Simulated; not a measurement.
# CaSb4: further runs on a relaxed guess

The task, for CaSb4: compute bands, density of states and charges, tighten the relaxation, test it by its phonons and see how the gap depends on the functional.

Method: DFT PBE, scalar-relativistic, plane waves, PAW, unless a step names another level.

## 1. The starting structure

Symmetry: C2/m, No. 12, monoclinic system. The conventional cell has a = 10.091 Å, b = 4.265 Å, c = 9.191 Å, α = 90.00°, β = 120.22°, γ = 90.00°. Ca (site symmetry 2/m) has 8 Sb at 3.25 to 3.59 Å as nearest neighbours. Sb (site symmetry m) has 3 Sb at 2.92 Å as nearest neighbours. Sb (site symmetry m) has 2 Sb at 2.92 Å and 3 Ca at 3.25 to 3.31 Å as nearest neighbours.

As a file:

```xyz
5
Lattice="5.0454 -2.1327 0.0244 5.0454 2.1327 0.0244 -4.6645 0.0000 7.9196" Properties=species:S:1:pos:R:3 pbc="T T T"
Ca    5.0454    0.0000    0.0244
Sb    6.4730    0.0000    3.3139
Sb    3.3177    0.0000    6.5585
Sb    2.1086    0.0000    1.4100
Sb   -1.0467    0.0000    4.6546
```

It is the end of an earlier relaxation with the same method, from a generated guess; it is a trial structure. At a tolerance of 0.05 Å it has space group C2/m (No. 12); it has 34.18 Å³/atom, an uncorrected energy of -0.28 eV/atom over the elements.

## 2. Bands, states and charges

input.yaml reads:

```yaml
crystal:
  lattice:
    - [5.045379637, -2.1327348605, 0.0244208195]
    - [5.045379637, 2.1327348605, 0.0244208195]
    - [-4.6644640237, 0.0, 7.9196363243]
  atoms:
    - { symbol: Ca, position: [0.5, 0.5, 0.0] }
    - { symbol: Sb, position: [0.8325333029, 0.8325333029, 0.4133074275] }
    - { symbol: Sb, position: [0.7095700845, 0.7095700845, 0.8237508877] }
    - { symbol: Sb, position: [0.2904299155, 0.2904299155, 0.1762491123] }
    - { symbol: Sb, position: [0.1674666971, 0.1674666971, 0.5866925725] }
basis:
  ecutwfc: 420
kpoints:
  mp_grid: { grid: [10, 10, 6] }
  band_path:
    path:
      - [[0.0, 0.0, 0.0], [-0.30982543, 0.30982543, 0.0]]
      - [[-0.69017457, -0.30982543, 0.0], [-0.5, -0.5, 0.0], [0.0, 0.0, 0.0], [-0.5, -0.5, 0.5], [-0.72323319, -0.27676681, 0.5]]
      - [[-0.27676681, 0.27676681, 0.5], [0.0, 0.0, 0.5], [0.0, 0.0, 0.0]]
      - [[-0.5, 0.0, 0.5], [0.0, 0.0, 0.0], [-0.5, 0.0, 0.0]]
    npoints: 14
hamiltonian:
  xc: pbe
scf:
  occupations: { method: gaussian, width: 0.1 }
  n_extra_bands: 12
output:
  forces: true
  stress: true
  eigenvalues: true
  populations: true
  dos: { projected: true, de: 0.02, nscf_kmesh: { grid: [12, 12, 8] } }
  bader: true
  write_density: true
  write_potential: true
  elf: true
  volumetric_format: npy
```

The run is started by

```sh
> dft run input.yaml --threads 1 --pin off --max-ram 2560MiB --backend cpu --events-out ev --progress --plain --runs-dir out
```

What it wrote:

```text
Warning: RAYON_NUM_THREADS=1 ignored (pool sized by the plan → 1); use --threads N
scf.n_extra_bands = 12 over 35 filled bands (N_el = 70.0): the run solves 47 bands
Engine: dft, aarch64-unknown-linux-gnu
Pseudopotentials: kind: paw
Pseudopotential: Ca, paw, valence charge 10, recommended cutoff 420 eV (normal), Ca.paw
Pseudopotential: Sb, paw, valence charge 15, recommended cutoff 420 eV (normal), Sb.paw
Functional definition: PBE
  parameter kappa = 0.804
  parameter beta = 0.06672455060314922
  exchange = pbe_x(kappa = kappa, mu = beta*pi^2/3)
  correlation = pbe_c(beta = beta)
Crystal: 5 atoms, lattice volume = 170.924 Å³
Basis set: ecut = 420 eV, 3329 PW (Γ), exchange–correlation on 80×80×128 points (8 copies of the dense FFT grid, shifted against one another)
Bands: 47, of which v1, the nominal top of the filled ones, is band 35 counted from 1 (34 counted from 0)
Symmetry: 4 space group operations
Space group: C2/m (ITA 12), of the structure as read, at distance tolerance 5.5e-5 Å
k-points: 172 of 600
Non-local potential: Ca, projectors of the file, l = 0: 3, l = 1: 2, l = 2: 2
Non-local potential: Sb, projectors of the file, l = 0: 2, l = 1: 2, l = 2: 2, l = 3: 2
PAW form: soft (Blöchl's): semilocal exchange-correlation on the pseudo side does not see the compensation charge
PAW one-centre angular grid: Ca, 110 points (default); XC on 64 Gauss nodes
PAW one-centre angular grid: Sb, 590 points (default); XC on 64 Gauss nodes
Initial density: superposition of atomic densities (neutral atoms: chi_scale 0, normalization atom), corrected by the library's trained network
Initial wavefunctions: pseudopotential atomic-orbital guess
Functional: x = pbe(κ = 0.804, μ = 0.2195149727645171), c = pbe(β = 0.06672455060314922)
SCF iter   1: F=—  HF=-27756.203363 eV  |F-HF|=—  |Δ(HF+E_count)|=         —  Δρ=1.75e-3  dr2=1.21e-2  ethr=1.77e-3  ⟨swp⟩=11.0  Hψ=41437  notcnv=0  defer=78
preconditioner: auto → LDOS  [metal: Δε(μ)=0.020 eV  Ē_g=7.957 eV  σ=0.100 eV  W_gap=0.11  n_scr=30 (ndim 8)  ℏωp=13.3 eV  f_vac=0.033  D(μ)=1.19/eV (n_scr^D=2)  β→1.0]
SCF iter   2: F=—  HF=-27756.210689 eV  |F-HF|=—  |Δ(HF+E_count)|=   7.33e-3  Δρ=1.43e-3  dr2=1.43e-2  ethr=1.73e-5  ⟨swp⟩=2.0  Hψ=16513  notcnv=0  defer=837
SCF iter   3: F=—  HF=-27756.207463 eV  |F-HF|=—  |Δ(HF+E_count)|=   3.23e-3  Δρ=3.50e-4  dr2=3.99e-4  ethr=1.73e-5  ⟨swp⟩=2.2  Hψ=11260  notcnv=0  defer=837
SCF iter   4: F=—  HF=-27756.207406 eV  |F-HF|=—  |Δ(HF+E_count)|=   5.74e-5  Δρ=2.08e-4  dr2=2.61e-4  ethr=5.70e-7  ⟨swp⟩=2.0  Hψ=13032  notcnv=0  defer=837
SCF iter   5: F=—  HF=-27756.207366 eV  |F-HF|=—  |Δ(HF+E_count)|=   4.01e-5  Δρ=8.49e-5  dr2=2.76e-5  ethr=3.73e-7  ⟨swp⟩=2.5  Hψ=9834  notcnv=0  defer=837
SCF iter   6: F=—  HF=-27756.207451 eV  |F-HF|=—  |Δ(HF+E_count)|=   8.55e-5  Δρ=1.69e-5  dr2=1.62e-6  ethr=3.94e-8  ⟨swp⟩=2.0  Hψ=13522  notcnv=0  defer=233
SCF iter   7: F=-27756.207451 eV  HF=-27756.207451 eV  |F-HF|=2.31e-8  |Δ(HF+E_count)|=   1.49e-7  Δρ=4.64e-6  dr2=6.26e-8  ethr=1.43e-10  ⟨swp⟩=13.9  Hψ=60242  notcnv=0
SCF 1 converged in 7 iterations: F = -27756.207451 eV  dr2 = 6.26e-8
NSCF: frozen V_eff on 130 k-points
NSCF: frozen V_eff on 320 k-points
SCF converged after 7 iterations
Free energy (F): -27756.207451 eV
Harris-Foulkes:  -27756.207451 eV  (|F-HF|=2.31e-8)
Internal energy: -27756.201430 eV  (E = F + TS)
E sigma→0 (E₀):  -27756.204441 eV
Entropy (-TS):   -0.006020 eV (-1.204 meV/atom)
Fermi energy:    8.013234 eV
--- Per-component energies (eV) ---
  E_band       = -933.828607
  E_kinetic    = 1103.988660
  E_local      = -7933.108397  (includes V_loc(G=0)·N_el)
  E_nonlocal   = 1512.445557
  E_hartree    = 3490.449737
  E_xc         = -689.932813
  E_vxc        = -554.691100  (∫ρ·V_xc dr)
  E_paw        = -19160.227138  (= ΣΔE_a)
  E_vpaw       = -2043.354408  (= ΣTr[D̂ρ^β])
  E_aug_tail   = -0.000012  (compensation charges beyond the density's cutoff)
  E_ewald      = -6079.817024
  E_smearing   = -0.006020  (= −TS)
  E_closure    = 0.000000  (closes the sum)
  Σ components = -27756.207451   (vs F -27756.207451, Δ=0.00e0)
--- Forces (eV/Å), atoms counted from 1 ---
  atom   1  Ca     0.00000000     0.00000000    -0.00000000
  atom   2  Sb     0.00430920     0.00000000     0.00310677
  atom   3  Sb     0.00038515     0.00000000    -0.00289458
  atom   4  Sb    -0.00038515    -0.00000000     0.00289458
  atom   5  Sb    -0.00430920    -0.00000000    -0.00310677
  max |Σ_I F_I| component: 8.67e-19 eV/Å
--- Stress (GPa, compression-positive) ---
       -0.026363       0.000000       0.001081
        0.000000      -0.032785       0.000000
        0.001081       0.000000      -0.009547
  P = ⅓ Tr σ = -0.0229 GPa (-0.229 kbar)
--- Band table (eV; the first three rows and the last of 172) ---
  k-point 0: bands = ["-33.7423", "-21.4697", "-21.4326", "-21.4289", "-21.4072", "-21.3958", "-21.3927", "-21.3926", "-21.3714", "-21.3580", "-21.3256", "-20.9130", "-20.9064", "-20.9063", "-20.8845", "-20.7889", "-20.7857", "-20.7750", "-20.7685", "-20.7389", "-20.7286", "-14.7934", "-14.7387", "-14.7123", "-3.8314", "-2.2490", "-0.8568", "1.8647", "4.3356", "5.3099", "5.7759", "6.1446", "6.2466", "6.8944", "6.9471", "8.1291", "8.6901", "8.7322", "9.3469", "10.3489", "10.7711", "11.1257", "11.1354", "12.1867", "12.3673", "12.4423", "12.6914"]
  k-point 1: bands = ["-33.7423", "-21.4697", "-21.4325", "-21.4290", "-21.4072", "-21.3958", "-21.3928", "-21.3926", "-21.3714", "-21.3580", "-21.3256", "-20.9130", "-20.9063", "-20.9062", "-20.8847", "-20.7890", "-20.7857", "-20.7750", "-20.7685", "-20.7387", "-20.7287", "-14.7934", "-14.7387", "-14.7123", "-3.7942", "-2.4143", "-0.6100", "1.6813", "4.3513", "5.3747", "5.7308", "6.1982", "6.2731", "6.7663", "7.0312", "8.1279", "8.7115", "8.7855", "9.4601", "10.2586", "10.5826", "11.0305", "11.1255", "12.2623", "12.2835", "12.4719", "12.6544"]
  k-point 2: bands = ["-33.7423", "-21.4697", "-21.4321", "-21.4292", "-21.4071", "-21.3959", "-21.3929", "-21.3926", "-21.3714", "-21.3580", "-21.3256", "-20.9130", "-20.9062", "-20.9059", "-20.8850", "-20.7890", "-20.7857", "-20.7751", "-20.7684", "-20.7383", "-20.7291", "-14.7934", "-14.7387", "-14.7123", "-3.7029", "-2.6926", "-0.0822", "1.2228", "4.3836", "5.5050", "5.6631", "6.2744", "6.2831", "6.5729", "7.2717", "7.9787", "8.9149", "8.9452", "9.5224", "9.9607", "10.2755", "11.0466", "11.1125", "12.0864", "12.2504", "12.4724", "12.8912"]
  k-point 171: bands = ["-33.7423", "-21.4715", "-21.4287", "-21.4216", "-21.4153", "-21.4115", "-21.4034", "-21.3874", "-21.3598", "-21.3521", "-21.3226", "-20.9126", "-20.9063", "-20.9057", "-20.8853", "-20.7884", "-20.7859", "-20.7742", "-20.7686", "-20.7388", "-20.7286", "-14.7935", "-14.7475", "-14.7133", "-3.3043", "-2.6513", "-0.3036", "0.4922", "4.0356", "4.5077", "5.4869", "6.0650", "6.1447", "6.3278", "8.3844", "9.1628", "9.4921", "9.6677", "10.0384", "10.1622", "10.4354", "11.1500", "11.6441", "11.9729", "12.2345", "12.6212", "13.4913"]
--- Löwdin populations: 5 sites ---
  site symbol       q [e]
     0     Ca      8.4718
     1     Sb     14.9590
     2     Sb     15.5928
     3     Sb     15.5928
     4     Sb     14.9590
  spilling = 0.006064 (of n_electrons = 70.000000)
--- Bader charges: 5 sites ---
  site symbol  charge [e]  shift [e]
     0     Ca      1.3612     0.0000
     1     Sb     -0.0102     0.0000
     2     Sb     -0.6704     0.0000
     3     Sb     -0.6704     0.0000
     4     Sb     -0.0102     0.0000
  estimated error of the sums over rays = 6.4e-4 e
```

It took 3.5 min on 1 thread of Arm Neoverse V2, shared host; peak memory 1.7 GiB.

Site by site:

| atom | Löwdin electrons | Bader charge (e) | Bader volume (Å³) |
| --- | --- | --- | --- |
| Ca1 | 8.47 | +1.36 | 16.6 |
| Sb2 | 14.96 | -0.01 | 35.0 |
| Sb3 | 15.59 | -0.67 | 42.1 |
| Sb4 | 15.59 | -0.67 | 42.1 |
| Sb5 | 14.96 | -0.01 | 35.0 |

The Löwdin counts miss 0.42 of the 70 electrons, which the atomic orbitals do not span, so they are no charges.

bands.tsv at the labelled points (eV, zero at the Fermi level; the bands nearest the Fermi level):

```tsv
point	band 32	band 33	band 34	band 35	band 36	band 37	band 38	band 39
Γ	-1.87	-1.77	-1.12	-1.07	0.12	0.68	0.72	1.33
C	-2.25	-2.23	-1.32	-1.27	0.52	0.87	1.72	2.40
C2	-2.25	-2.23	-1.32	-1.27	0.52	0.87	1.72	2.40
Y2	-1.75	-1.59	-1.42	0.18	0.23	0.76	1.38	2.55
Γ	-1.87	-1.77	-1.12	-1.07	0.12	0.68	0.72	1.33
M2	-1.95	-1.87	-1.69	0.37	1.15	1.48	1.66	2.02
D	-2.93	-2.42	-1.94	-1.29	0.75	1.16	1.35	2.54
D2	-2.93	-2.42	-1.94	-1.29	0.75	1.16	1.35	2.54
A	-1.76	-1.69	-1.54	-0.48	-0.24	0.98	1.15	1.48
Γ	-1.87	-1.77	-1.12	-1.07	0.12	0.68	0.72	1.33
L2	-3.13	-2.55	-1.69	-1.41	1.01	1.38	1.50	2.21
Γ	-1.87	-1.77	-1.12	-1.07	0.12	0.68	0.72	1.33
V2	-2.54	-1.75	-1.59	-1.16	-0.05	0.71	0.78	1.60
```

States per cell in windows of 1 eV, from dos.tsv and pdos.tsv (zero at the Fermi level):

```csv
from,to,total,Sb 5s,Sb 5p
-8,-7,1.18,0.95,0.21
-7,-6,0.22,0.19,0.03
-6,-5,0.00,0.00,0.00
-5,-4,1.72,0.05,1.59
-4,-3,3.50,0.15,3.22
-3,-2,3.39,0.22,2.97
-2,-1,4.29,0.22,3.80
-1,0,1.08,0.09,0.91
0,1,3.17,0.25,2.39
1,2,3.81,0.17,2.11
2,3,4.75,0.12,1.96
3,4,5.65,0.07,1.42
```

The solved bands begin to run out at 4.6 eV, so nothing above is shown.

A further 55 or so states lie below the table's range.

The maps below are laid out on this run's own conventional cell (a, b, c = 10.091, 4.265, 9.191 Å).

Density in a lattice plane of the grid's cell (edges 10.09 and 9.19 Å, at 0.000 of the third edge), which holds Ca and Sb.

Values in e/Å³, 10 rows by 12 columns:
```
 0.03  0.03  0.04  0.05  0.07  0.71  0.65  0.15  0.64  3.27  0.47  0.09
 0.01  0.02  0.07  0.12  0.08  0.04  0.06  0.38 10.03  4.35  0.21  0.03
 0.02  0.09  0.45  0.61  0.14  0.03  0.06  0.29  0.53  0.18  0.04  0.02
 0.14  0.76 19.12  1.25  0.10  0.02  0.03  0.08  0.08  0.05  0.08  0.13
 0.34  1.04  1.19  0.18  0.04  0.03  0.02  0.03  0.04  0.18  1.19  1.04
 0.14  0.13  0.08  0.05  0.08  0.08  0.03  0.02  0.10  1.25 19.12  0.76
 0.02  0.02  0.04  0.18  0.53  0.29  0.06  0.03  0.14  0.61  0.45  0.09
 0.01  0.03  0.21  4.35 10.03  0.38  0.06  0.04  0.08  0.12  0.07  0.02
 0.03  0.09  0.47  3.27  0.64  0.15  0.65  0.71  0.07  0.05  0.04  0.03
 0.05  0.08  0.16  0.15  0.09  0.95  6.92  0.95  0.09  0.15  0.16  0.08
```
Columns run along the first of these edges and rows up along the second, over one cell in 12 and 10 even steps from the bottom left corner. Atoms in the plane (fractional): Ca at (0.50, 1.00), Sb at (0.83, 0.41), Sb at (0.71, 0.82), Sb at (0.29, 0.18), Sb at (0.17, 0.59).

ELF in the same plane.

Values, 10 rows by 12 columns:
```
0.10 0.08 0.06 0.08 0.04 0.64 0.58 0.41 0.47 0.15 0.54 0.73
0.02 0.04 0.15 0.30 0.21 0.03 0.42 0.65 0.02 0.09 0.62 0.25
0.05 0.25 0.32 0.35 0.53 0.07 0.50 0.51 0.32 0.37 0.10 0.03
0.42 0.31 0.00 0.34 0.49 0.03 0.10 0.25 0.18 0.06 0.34 0.54
0.67 0.33 0.36 0.64 0.06 0.04 0.03 0.04 0.06 0.64 0.36 0.33
0.42 0.54 0.34 0.06 0.18 0.25 0.10 0.03 0.49 0.34 0.00 0.31
0.05 0.03 0.10 0.37 0.32 0.51 0.50 0.07 0.53 0.35 0.32 0.25
0.02 0.25 0.62 0.09 0.02 0.65 0.42 0.03 0.21 0.30 0.15 0.04
0.10 0.73 0.54 0.15 0.47 0.41 0.58 0.64 0.04 0.08 0.06 0.08
0.19 0.63 0.63 0.50 0.22 0.65 0.75 0.65 0.22 0.50 0.63 0.63
```
Columns run along the first of these edges and rows up along the second, over one cell in 12 and 10 even steps from the bottom left corner. Atoms in the plane (fractional): Ca at (0.50, 1.00), Sb at (0.83, 0.41), Sb at (0.71, 0.82), Sb at (0.29, 0.18), Sb at (0.17, 0.59).

Both are smooth fields of the valence electrons: close to the nuclei they are not physical.

Outside the cores ELF peaks at 0.84 beside Sb, off the lines to its neighbours, 1.5 Å from Sb; 0.67 on the Sb–Sb line, 1.5 Å from Sb.

## 3. A further run, with the input changed

input.yaml reads:

```yaml
crystal:
  lattice:
    - [5.045379637, -2.1327348605, 0.0244208195]
    - [5.045379637, 2.1327348605, 0.0244208195]
    - [-4.6644640237, 0.0, 7.9196363243]
  atoms:
    - { symbol: Ca, position: [0.5, 0.5, 0.0] }
    - { symbol: Sb, position: [0.8325333029, 0.8325333029, 0.4133074275] }
    - { symbol: Sb, position: [0.7095700845, 0.7095700845, 0.8237508877] }
    - { symbol: Sb, position: [0.2904299155, 0.2904299155, 0.1762491123] }
    - { symbol: Sb, position: [0.1674666971, 0.1674666971, 0.5866925725] }
basis:
  ecutwfc: 420
kpoints:
  mp_grid: { grid: [10, 10, 6] }
hamiltonian:
  xc: pbe
scf:
  occupations: { method: gaussian, width: 0.1 }
  mixing: { algorithm: broyden, beta: 0.95, ndim: 1, preconditioner: none }
  max_iter: 60
output:
  forces: true
  eigenvalues: true
  stress: true
```

The run is started by

```sh
> dft run input.yaml --threads 1 --pin off --max-ram 2560MiB --backend cpu --events-out ev --progress --plain --runs-dir out
```

What it wrote (excerpt; [...] marks lines left out):

```text
Warning: RAYON_NUM_THREADS=1 ignored (pool sized by the plan → 1); use --threads N
[...]
[... 4 set-up lines as earlier in the session ...]
[...]
Crystal: 5 atoms, lattice volume = 170.924 Å³
[...]
  atom   2  Sb     0.00423340     0.00000000     0.00311052
  atom   3  Sb     0.00040190     0.00000000    -0.00285923
  atom   4  Sb    -0.00040190    -0.00000000     0.00285923
  atom   5  Sb    -0.00423340    -0.00000000    -0.00311052
[...]
--- Stress (GPa, compression-positive) ---
       -0.026460       0.000000       0.001173
        0.000000      -0.032719       0.000000
        0.001173       0.000000      -0.009536
  P = ⅓ Tr σ = -0.0229 GPa (-0.229 kbar)
--- Band table (eV; the first three rows and the last of 172) ---
[...]
```

It took 4.1 min on 1 thread of Arm Neoverse V2, shared host; peak memory 0.96 GiB.

## 4. Can this result be trusted?

The run converged and reported no error. That alone doesn't make the input a sound one.

The suspect setting: scf.mixing.algorithm is broyden; scf.mixing.beta is 0.95; scf.mixing.ndim is 1; scf.mixing.preconditioner is none. What could go wrong: mixing too aggressive. No harm here: the energy lies within 1 meV an atom of the sound run's. Several mixing settings were changed at once, so this run can't tell how much each is to blame.

The way back: delete scf.mixing.algorithm, scf.mixing.beta, scf.mixing.ndim and scf.mixing.preconditioner (the default then holds).

| run | ending | energy change | pressure (GPa) | gap (eV) | force (eV/Å) | cycles | time |
| --- | --- | --- | --- | --- | --- | --- | --- |
| step 2 | converged | 0 | 0.0 | 0.00 | 0.01 | 7 | 3.5 min |
| altered | converged | 0.0 meV/atom | 0.0 | 0.00 | 0.01 | 53 | 4.1 min |

With the changed mixing the energy agrees within 0.5 meV/atom.

(Continued in part 2 of 4.)
